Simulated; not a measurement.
# GaH4+ (triplet): one geometry, many settings at distance Ga1–H4 = 3.679 Å

Aim: run GaH4+ (triplet) at one geometry under a spread of methods and options, and see what each costs and gives.

Program: an electronic-structure code, Gaussian basis. Level of theory: the settings change from run to run. These are calculated values, not measurements.

29 further runs of the same task are left out: 10 for a known fault of the program, 12 that didn't finish, 7 set aside as unsound or not needed. Runs told in other sessions of the task aren't counted.

## (1) The geometry

The geometry derives from a PBE0/def2-TZVP stationary point (not a proven minimum). One bond is set to the value named and the two fragments are kept rigid. No spin-orbit coupling is included. The filled d shell of Ga may be among the frozen orbitals whatever the setting's name suggests.

5 atoms, charge 1, spin multiplicity 3.

Atoms are counted from 1 here; the program's logs count them from 0.

Bond lengths: Ga1–H2 1.643 Å, Ga1–H3 1.643 Å, Ga1–H5 1.643 Å. Angles: H2–Ga1–H3 69.0°, H2–Ga1–H5 132.8°, H3–Ga1–H5 132.8°.

## (2) CISD/6-31G*

The input, in.yaml:

```yaml
crystal:
  periodic: [false, false, false]
  atoms:
    - {symbol: Ga, position_ang: [0.011076, -0.011049, 0.023008]}
    - {symbol: H, position_ang: [0.663580, 0.653056, 1.376877]}
    - {symbol: H, position_ang: [-0.651439, -0.665143, 1.376889]}
    - {symbol: H, position_ang: [-1.453465, 1.449931, -3.019310]}
    - {symbol: H, position_ang: [0.675172, -0.673555, -1.325999]}
basis:
  gaussian: {orbitals: "6-31G*"}
total_charge: 1
magnetization: {spin_polarized: false, initial_magnetization: 2}
correlation: {active_space: {ras: {orbitals: [2, 2, 25], electrons: 6, max_holes: 2, max_particles: 2}, fixed_orbitals: true}}
```

On the command line:

```console
> dft run in.yaml --threads 1 --pin off --events-out ev --progress --plain --max-ram 2393MiB
```

Standard output:

```text
Functional definition: HF
  name "HF"
  cite "Fock, Z. Phys. 61, 126 (1930) doi:10.1007/BF01340294"
  parent pbe
  exchange = exact_x
  correlation = 0
440 factors; integrals over basis functions are off by at most 2.9e-4 eV
mean field evaluation 1: about -52375.2987 eV, gradient 8.6e0 eV
mean field evaluation 2: about -52375.3076 eV, gradient 8.6e0 eV
mean field evaluation 4: about -52376.2319 eV, gradient 1.4e0 eV
mean field evaluation 8: about -52376.2873 eV, gradient 1.3e-1 eV
mean field evaluation 16: about -52376.2822 eV, gradient 2.8e-1 eV
mean field -52376.28775497 eV, -1924.7930730723 hartree, gradient 1.0e-6 eV, S^2 2.000000; 2 other end points of the search recorded, 0 dependent functions left out
reference -52376.28775497 eV, -1924.7930730723 hartree; 18, 16 occupied and 25, 27 virtual orbitals, 440 factors
state -52378.20849307 eV, -1924.8636588956 hartree
Total energy: -52378.20849307 eV, -1924.8636588956 hartree
```

Wall time 0.63 s (1 thread of INTEL XEON PLATINUM 8581C at 2.30GHz, shared host).

From the report: 12,868 determinants.

## (3) CCSD on UHF/aug-cc-pVDZ

Changes to in.yaml since step 2:

```diff
@@ -9,5 +9,5 @@
 basis:
-  gaussian: {orbitals: "6-31G*"}
+  gaussian: {orbitals: aug-cc-pVDZ}
 total_charge: 1
-magnetization: {spin_polarized: false, initial_magnetization: 2}
-correlation: {active_space: {ras: {orbitals: [2, 2, 25], electrons: 6, max_holes: 2, max_particles: 2}, fixed_orbitals: true}}
+magnetization: {spin_polarized: true, initial_magnetization: 2}
+correlation: {method: ccsd, electrons: outside_noble_gas}
```

Same command.

Standard output (excerpt; [...] marks lines left out):

```text
Functional definition: HF
  name "HF"
  cite "Fock, Z. Phys. 61, 126 (1930) doi:10.1007/BF01340294"
  parent pbe
[...]
742 factors; integrals over basis functions are off by at most 1.1e-3 eV
[...]
mean field -52383.53757452 eV, -1925.0594990266 hartree, gradient 4.6e-6 eV, S^2 2.053864; 1 other end points of the search recorded, 0 dependent functions left out
determinant -52383.53757452 eV, -1925.0594990266 hartree, with singles and doubles -52385.78439678 eV, -1925.1420682217 hartree
determinant -52380.39705495 eV, -1924.9440870610 hartree, with singles and doubles -52382.90181137 eV, -1925.0361351617 hartree
14 core orbitals not correlated: weight in the atoms' cores, before any rotation towards them, 0.999 or more for the frozen orbitals, at most 0.001 for the correlated occupied ones
reference -52383.53757452 eV, -1925.0594990266 hartree; 4, 2 occupied and 54, 56 virtual orbitals, 742 factors
second order -1.59330330 eV of doubles, -0.00000000 eV of singles
cycle   1  -2.20817101 eV  change   -1.1e-1 eV  update   2.0e-2
[...]
cycle  10  -2.22225149 eV  change   -3.0e-6 eV  update   5.9e-6
Total energy: -52385.75982601 eV, -1925.1411652626 hartree
```

Run time: 2.4 s. Hardware: 1 thread of INTEL XEON PLATINUM 8581C at 2.30GHz, shared host.

From the report: ⟨S²⟩ of the determinant 2.054 (pure triplet: 2.00); correlation -2.2223 eV; T1 0.023; largest double amplitude 0.04.

## (4) CCSDT/cc-pVDZ

Changes to in.yaml since step 3:

```diff
@@ -9,5 +9,6 @@
 basis:
-  gaussian: {orbitals: aug-cc-pVDZ}
+  gaussian: {orbitals: cc-pVDZ}
 total_charge: 1
-magnetization: {spin_polarized: true, initial_magnetization: 2}
-correlation: {method: ccsd, electrons: outside_noble_gas}
+magnetization: {spin_polarized: false, initial_magnetization: 2}
+hamiltonian: {xc: {name: r2SCAN}}
+correlation: {method: ccsdt, electrons: outside_noble_gas}
```

Launched as before.

Standard output (excerpt; [...] marks lines left out):

```text
Functional definition: r2SCAN
  name "r2SCAN"
  cite "Furness, Kaplan, Ning, Perdew & Sun, J. Phys. Chem. Lett. 11, 8208 (2020) doi:10.1021/acs.jpclett.0c02405"
  cite "Furness, Kaplan, Ning, Perdew & Sun, J. Phys. Chem. Lett. 11, 9248 (2020) doi:10.1021/acs.jpclett.0c03077"
  parent r2scan
[...]
909 factors; integrals over basis functions are off by at most 1.3e-7 eV
[...]
mean field -52427.44539329 eV, -1926.6730816045 hartree, gradient 1.9e-6 eV, S^2 2.000000; 0 other end points of the search recorded, 0 dependent functions left out
14 core orbitals not correlated: weight in the atoms' cores, before any rotation towards them, 0.997 or more for the frozen orbitals, at most 0.001 for the correlated occupied ones
reference -52382.74463170 eV, -1925.0303589153 hartree; 4, 2 occupied and 29, 31 virtual orbitals, 909 factors
second order -1.75630614 eV of doubles, -0.29398830 eV of singles
cycle   1  -2.43883616 eV  change   -3.9e-1 eV  update   5.8e-2
[...]
cycle  16  -2.68213948 eV  change   -3.6e-7 eV  update   4.6e-7
Total energy: -52385.42677118 eV, -1925.1289257233 hartree
```

Run time: 3.9 s. Hardware: 1 thread of INTEL XEON PLATINUM 8581C at 2.30GHz, shared host.

From the report: correlation -2.6821 eV; T1 0.042; largest double amplitude 0.06. The orbitals are Kohn-Sham ones, so correlation energy and T1 don't compare with those on Hartree-Fock orbitals.

## (5) MRCISD+Q(6,4)/6-31G

Changes to in.yaml since step 4:

```diff
@@ -9,6 +9,5 @@
 basis:
-  gaussian: {orbitals: cc-pVDZ}
+  gaussian: {orbitals: 6-31G}
 total_charge: 1
 magnetization: {spin_polarized: false, initial_magnetization: 2}
-hamiltonian: {xc: {name: r2SCAN}}
-correlation: {method: ccsdt, electrons: outside_noble_gas}
+correlation: {method: fic_mrcisd_q, electrons: outside_noble_gas, active_space: {window: {electrons: 6, orbitals: 4}, states: [{multiplicity: 3, weights: [1, 1]}], root: 0}}
```

Launched as before.

Standard output (excerpt; [...] marks lines left out):

```text
Functional definition: HF
  name "HF"
  cite "Fock, Z. Phys. 61, 126 (1930) doi:10.1007/BF01340294"
  parent pbe
[...]
653 factors; integrals over basis functions are off by at most 7.8e-8 eV
[...]
mean field -52374.81422957 eV, -1924.7389220127 hartree, gradient 2.9e-6 eV, S^2 2.000000; 2 other end points of the search recorded, 0 dependent functions left out
reference -52374.81422957 eV, -1924.7389220127 hartree; 18, 16 occupied and 19, 21 virtual orbitals, 653 factors
state -52374.60536625 eV, -1924.7312464271 hartree
state -52371.14685903 eV, -1924.6041486312 hartree
contracted CI cycle   1: correlation 0.00000000 eV, 0.0000000000 hartree, residual 8.07e0 eV
contracted CI cycle   2: correlation -1.71960613 eV, -0.0631943597 hartree, residual 2.14e0 eV
contracted CI cycle   3: correlation -1.83605944 eV, -0.0674739399 hartree, residual 5.77e-1 eV
[...]
contracted CI cycle   3: correlation -2.45593337 eV, -0.0902538866 hartree, residual 8.55e-1 eV
contracted CI cycle   4: correlation -2.48599504 eV, -0.0913586327 hartree, residual 4.00e-1 eV
contracted CI cycle   5: correlation -2.49191681 eV, -0.0915762538 hartree, residual 2.04e-1 eV
contracted CI cycle   6: correlation -2.49331255 eV, -0.0916275463 hartree, residual 8.37e-2 eV
contracted CI cycle   7: correlation -2.49350338 eV, -0.0916345589 hartree, residual 2.67e-2 eV
contracted CI cycle   8: correlation -2.49352240 eV, -0.0916352580 hartree, residual 7.92e-3 eV
contracted CI cycle   9: correlation -2.49352412 eV, -0.0916353214 hartree, residual 2.38e-3 eV
contracted CI cycle  10: correlation -2.49352428 eV, -0.0916353271 hartree, residual 8.04e-4 eV
contracted CI cycle  11: correlation -2.49352429 eV, -0.0916353277 hartree, residual 2.56e-4 eV
state -52371.14685903 eV, -1924.6041486312 hartree; corrected -52374.07097360 eV, -1924.7116078593 hartree
Total energy: -52376.60498560 eV, -1924.8047310828 hartree
```

Run time: 0.81 s. Hardware: 1 thread of INTEL XEON PLATINUM 8581C at 2.30GHz, shared host.

From the report: 6 determinants; active occupations (of the averaged states) 2.00, 1.50, 1.50, 1.00.

## (6) MRCISD+Q(relaxed)(2,3)/STO-3G

Changes to in.yaml since step 5:

```diff
@@ -9,5 +9,5 @@
 basis:
-  gaussian: {orbitals: 6-31G}
+  gaussian: {orbitals: STO-3G}
 total_charge: 1
 magnetization: {spin_polarized: false, initial_magnetization: 2}
-correlation: {method: fic_mrcisd_q, electrons: outside_noble_gas, active_space: {window: {electrons: 6, orbitals: 4}, states: [{multiplicity: 3, weights: [1, 1]}], root: 0}}
+correlation: {method: fic_mrcisd_q_relaxed, electrons: valence, active_space: {window: {electrons: 2, orbitals: 3}}}
```

The command is unchanged.

Standard output (excerpt; [...] marks lines left out):

```text
Functional definition: HF
  name "HF"
  cite "Fock, Z. Phys. 61, 126 (1930) doi:10.1007/BF01340294"
  parent pbe
[...]
224 factors; integrals over basis functions are off by at most 5.8e-5 eV
[...]
mean field -51779.07589585 eV, -1902.8459420543 hartree, gradient 8.6e-7 eV, S^2 2.000000; 14 other end points of the search recorded, 0 dependent functions left out
reference -51779.07589585 eV, -1902.8459420543 hartree; 18, 16 occupied and 4, 6 virtual orbitals, 224 factors
state -51779.07589585 eV, -1902.8459420543 hartree
contracted CI cycle   1: correlation 0.00000000 eV, 0.0000000000 hartree, residual 7.19e0 eV
contracted CI cycle   2: correlation -1.73774600 eV, -0.0638609877 hartree, residual 1.44e0 eV
contracted CI cycle   3: correlation -1.79767883 eV, -0.0660634784 hartree, residual 4.86e-1 eV
contracted CI cycle   4: correlation -1.80544882 eV, -0.0663490203 hartree, residual 2.49e-1 eV
[...]
contracted CI cycle   8: correlation -1.81040537 eV, -0.0665311702 hartree, residual 5.53e-2 eV
contracted CI cycle   9: correlation -1.81056375 eV, -0.0665369904 hartree, residual 3.44e-2 eV
contracted CI cycle  10: correlation -1.81060434 eV, -0.0665384823 hartree, residual 1.86e-2 eV
contracted CI cycle  11: correlation -1.81061563 eV, -0.0665388971 hartree, residual 1.10e-2 eV
contracted CI cycle  12: correlation -1.81062018 eV, -0.0665390643 hartree, residual 6.40e-3 eV
contracted CI cycle  13: correlation -1.81062199 eV, -0.0665391307 hartree, residual 4.49e-3 eV
contracted CI cycle  14: correlation -1.81062278 eV, -0.0665391597 hartree, residual 2.94e-3 eV
contracted CI cycle  15: correlation -1.81062310 eV, -0.0665391717 hartree, residual 2.00e-3 eV
state -51779.07589585 eV, -1902.8459420543 hartree; corrected -51781.01588881 eV, -1902.9172354808 hartree
WARN: 1 active orbitals are nearly empty or full. The corrections depend on them more than the energy does, and are more stable in an active space without them
Total energy: -51781.01588881 eV, -1902.9172354808 hartree
```

Run time: 0.9 s. Hardware: 1 thread of INTEL XEON PLATINUM 8581C at 2.30GHz, shared host.

From the report: 4 determinants; active occupations 1.00, 1.00, 0.00. The report marks this result as in doubt.

## (7) MP2 on UHF/cc-pVDZ

Changes to in.yaml since step 6:

```diff
@@ -9,5 +9,6 @@
 basis:
-  gaussian: {orbitals: STO-3G}
+  gaussian: {orbitals: cc-pVDZ}
 total_charge: 1
-magnetization: {spin_polarized: false, initial_magnetization: 2}
-correlation: {method: fic_mrcisd_q_relaxed, electrons: valence, active_space: {window: {electrons: 2, orbitals: 3}}}
+magnetization: {spin_polarized: true, initial_magnetization: 2}
+correlation: {method: mp2, electrons: outside_noble_gas}
+output: {forces: true}
```

Same command.

Standard output (excerpt; [...] marks lines left out):

```text
Functional definition: HF
  name "HF"
  cite "Fock, Z. Phys. 61, 126 (1930) doi:10.1007/BF01340294"
  parent pbe
[...]
492 factors; integrals over basis functions are off by at most 2.4e-3 eV
[...]
mean field -52383.48132664 eV, -1925.0574319552 hartree, gradient 1.6e-6 eV, S^2 2.053986; 0 other end points of the search recorded, 0 dependent functions left out
14 core orbitals not correlated: weight in the atoms' cores, before any rotation towards them, 0.999 or more for the frozen orbitals, at most 0.002 for the correlated occupied ones
reference -52383.48132664 eV, -1925.0574319552 hartree; 4, 2 occupied and 29, 31 virtual orbitals, 492 factors
second order -1.53228642 eV of doubles, -0.00000000 eV of singles
[...]
Total energy: -52385.01361306 eV, -1925.1137424425 hartree
Atom 0 at     0.011076    -0.011049     0.023008 Å, force     1.445959    -1.442484    -1.459557 eV/Å
Atom 1 at     0.663580     0.653056     1.376877 Å, force    -0.164523     0.356757     0.294942 eV/Å
Atom 2 at    -0.651439    -0.665143     1.376889 Å, force    -0.357151     0.163664     0.294943 eV/Å
Atom 3 at    -1.453465     1.449931    -3.019310 Å, force    -0.001912     0.001908     0.014456 eV/Å
Atom 4 at     0.675172    -0.673555    -1.325999 Å, force    -0.922372     0.920155     0.855216 eV/Å
Dipole moment:    -0.114472     0.114198     0.188064 e Å
```

It took 0.72 s on 1 thread of INTEL XEON PLATINUM 8581C at 2.30GHz, shared host.

From the report: ⟨S²⟩ of the determinant 2.054 (pure triplet: 2.00).

## (8) MP2 on UHF/cc-pVDZ

Changes to in.yaml since step 7:

```diff
@@ -9,6 +9,7 @@
 basis:
-  gaussian: {orbitals: cc-pVDZ}
+  gaussian: {orbitals: cc-pVDZ, fitting: {mean_field: def2-universal-jkfit}}
 total_charge: 1
 magnetization: {spin_polarized: true, initial_magnetization: 2}
-correlation: {method: mp2, electrons: outside_noble_gas}
-output: {forces: true}
+correlation: {method: mp2, electrons: all}
+accuracy: high
+scf: {lower_state_search: light}
```

Launched as before.

Standard output:

```text
Functional definition: HF
  name "HF"
  cite "Fock, Z. Phys. 61, 126 (1930) doi:10.1007/BF01340294"
  parent pbe
  exchange = exact_x
  correlation = 0
338 factors; integrals over basis functions are off by at most 6.6e-1 eV
mean field evaluation 1: about -52382.5670 eV, gradient 7.4e0 eV
mean field evaluation 2: about -52383.3131 eV, gradient 2.7e0 eV
mean field evaluation 4: about -52383.4679 eV, gradient 4.5e-1 eV
mean field evaluation 8: about -52383.4793 eV, gradient 1.7e-8 eV
mean field -52383.47928996 eV, -1925.0573571086 hartree, gradient 1.7e-8 eV, S^2 2.053946; 0 other end points of the search recorded, 0 dependent functions left out
reference -52383.47928996 eV, -1925.0573571086 hartree; 18, 16 occupied and 29, 31 virtual orbitals, 338 factors
second order -2.26122492 eV of doubles, -0.00000000 eV of singles
Total energy: -52385.74051488 eV, -1925.1404555917 hartree
```

Wall time 0.24 s (1 thread of INTEL XEON PLATINUM 8581C at 2.30GHz, shared host).

From the report: ⟨S²⟩ of the determinant 2.054 (pure triplet: 2.00).

## (9) CCSDT(Q)/B on ROHF/cc-pVDZ

The input, in.yaml:

```yaml
crystal:
  periodic: [false, false, false]
  atoms:
    - {symbol: Ga, position_ang: [0.011076, -0.011049, 0.023008]}
    - {symbol: H, position_ang: [0.663580, 0.653056, 1.376877]}
    - {symbol: H, position_ang: [-0.651439, -0.665143, 1.376889]}
    - {symbol: H, position_ang: [-1.453465, 1.449931, -3.019310]}
    - {symbol: H, position_ang: [0.675172, -0.673555, -1.325999]}
basis:
  gaussian: {orbitals: cc-pVDZ}
total_charge: 1
magnetization: {spin_polarized: false, initial_magnetization: 2}
correlation: {method: ccsdt_q_b, electrons: outside_noble_gas}
scf: {omitted_lower_state_checks: [cluster_reference]}
```

Same command.

Standard output (excerpt; [...] marks lines left out):

```text
Functional definition: HF
  name "HF"
  cite "Fock, Z. Phys. 61, 126 (1930) doi:10.1007/BF01340294"
  parent pbe
[...]
909 factors; integrals over basis functions are off by at most 1.3e-7 eV
[...]
mean field -52383.23140689 eV, -1925.0482475739 hartree, gradient 1.5e-6 eV, S^2 2.000000; 2 other end points of the search recorded, 0 dependent functions left out
14 core orbitals not correlated: weight in the atoms' cores, before any rotation towards them, 0.999 or more for the frozen orbitals, at most 0.001 for the correlated occupied ones
reference -52383.23140689 eV, -1925.0482475739 hartree; 4, 2 occupied and 29, 31 virtual orbitals, 909 factors
second order -1.66990167 eV of doubles, -0.11782076 eV of singles
cycle   1  -2.18851515 eV  change   -4.0e-1 eV  update   5.8e-2
[...]
cycle  18  -2.44681197 eV  change    3.3e-7 eV  update   2.6e-7
perturbative correction -0.00064279 eV, -0.0000236220 hartree
Total energy: -52385.67886165 eV, -1925.1381898773 hartree
Checks for a lower state left out: cluster_reference
```

It took 5.5 s on 1 thread of INTEL XEON PLATINUM 8581C at 2.30GHz, shared host.

From the report: correlation -2.4475 eV; T1 0.027; largest double amplitude 0.06.

## (10) CCSDT/def2-mTZVP

Changes to in.yaml since step 9:

```diff
@@ -9,6 +9,7 @@
 basis:
-  gaussian: {orbitals: cc-pVDZ}
+  gaussian: {orbitals: def2-mTZVP}
 total_charge: 1
 magnetization: {spin_polarized: false, initial_magnetization: 2}
-correlation: {method: ccsdt_q_b, electrons: outside_noble_gas}
-scf: {omitted_lower_state_checks: [cluster_reference]}
+hamiltonian: {xc: {name: B3LYP}}
+correlation: {method: ccsdt, electrons: outside_noble_gas}
+output: {forces: true}
```

Launched as before.

Standard output (excerpt; [...] marks lines left out):

```text
Functional definition: B3LYP
  name "B3LYP"
  cite "Stephens, Devlin, Chabalowski & Frisch, J. Phys. Chem. 98, 11623 (1994) doi:10.1021/j100096a001"
  cite "Becke, Phys. Rev. A 38, 3098 (1988) doi:10.1103/PhysRevA.38.3098"
  cite "Lee, Yang & Parr, Phys. Rev. B 37, 785 (1988) doi:10.1103/PhysRevB.37.785"
  cite "Vosko, Wilk & Nusair, Can. J. Phys. 58, 1200 (1980) doi:10.1139/p80-159"
[...]
797 factors; integrals over basis functions are off by at most 1.8e-7 eV
[...]
mean field -52430.27921522 eV, -1926.7772226396 hartree, gradient 1.4e-6 eV, S^2 2.000000; 0 other end points of the search recorded, 0 dependent functions left out
14 core orbitals not correlated: weight in the atoms' cores, before any rotation towards them, 0.998 or more for the frozen orbitals, at most 0.001 for the correlated occupied ones
reference -52383.43125521 eV, -1925.0555918638 hartree; 4, 2 occupied and 30, 32 virtual orbitals, 797 factors
second order -1.48648920 eV of doubles, -0.32956411 eV of singles
cycle   1  -2.15711293 eV  change   -3.4e-1 eV  update   6.0e-2
[...]
cycle  16  -2.40550092 eV  change   -1.6e-7 eV  update   5.3e-7
[...]
Total energy: -52385.83675613 eV, -1925.1439923921 hartree
Atom 0 at     0.011076    -0.011049     0.023008 Å, force     1.203286    -1.200397    -1.481273 eV/Å
Atom 1 at     0.663580     0.653056     1.376877 Å, force     0.081855     0.560661     0.472582 eV/Å
Atom 2 at    -0.651439    -0.665143     1.376889 Å, force    -0.560458    -0.083205     0.472588 eV/Å
Atom 3 at    -1.453465     1.449931    -3.019310 Å, force    -0.003713     0.003705     0.007221 eV/Å
Atom 4 at     0.675172    -0.673555    -1.325999 Å, force    -0.720970     0.719235     0.528883 eV/Å
Dipole moment:    -0.087889     0.087679     0.191689 e Å
```

It took 14 s on 1 thread of INTEL XEON PLATINUM 8581C at 2.30GHz, shared host; peak memory 0.33 GiB.

From the report: correlation -2.4055 eV; T1 0.040; largest double amplitude 0.07. The orbitals are Kohn-Sham ones, so correlation energy and T1 don't compare with those on Hartree-Fock orbitals.

## (11) All runs side by side

Where basis and cores are those of an earlier FCI/cc-pVDZ run (-52385.6795 eV), and the records show the same count of frozen orbitals and kind of state, the miss against it is given; a blank cell means that this couldn't be shown. † marks a result that the program doubts.

```tsv
level	correlated	functions	energy (eV)	from FCI (meV)	time
CISD/6-31G*	outside noble gas	43	-52378.2085		0.63 s
CCSD on UHF/aug-cc-pVDZ	outside noble gas	72	-52385.7598		2.4 s
CCSDT/cc-pVDZ (on r2SCAN orbitals)	outside noble gas	47	-52385.4268	252.8	3.9 s
MRCISD+Q(6,4)/6-31G (lowest root of an average)	outside noble gas	37	-52376.6050		0.81 s
MRCISD+Q(relaxed)(2,3)/STO-3G †	valence	22	-51781.0159		0.9 s
MP2 on UHF/cc-pVDZ	outside noble gas	47	-52385.0136	665.9	0.72 s
MP2 on UHF/cc-pVDZ	all	47	-52385.7405		0.24 s
CCSDT(Q)/B on ROHF/cc-pVDZ	outside noble gas	47	-52385.6789	0.7	5.5 s
CCSDT/def2-mTZVP (on B3LYP orbitals)	outside noble gas	48	-52385.8368		14 s
```

## (12) Results

| quantity | value |
| --- | --- |
| runs | 9 |
| quickest | MP2 on UHF/cc-pVDZ, 0.24 s |
| slowest | CCSDT/def2-mTZVP (on B3LYP orbitals), 14 s |

In words: CCSDT/def2-mTZVP (on B3LYP orbitals) took 58 times as long as MP2 on UHF/cc-pVDZ; the jobs differ in more than the method. Among the correlated runs with a miss given, it spans +1 to +666 meV. Cores frozen from Kohn-Sham orbitals shift the total energy.

Hardware used for the timed runs behind this: one thread of Intel Xeon Platinum 8581C. The machines were shared with other jobs. The program was a development build.
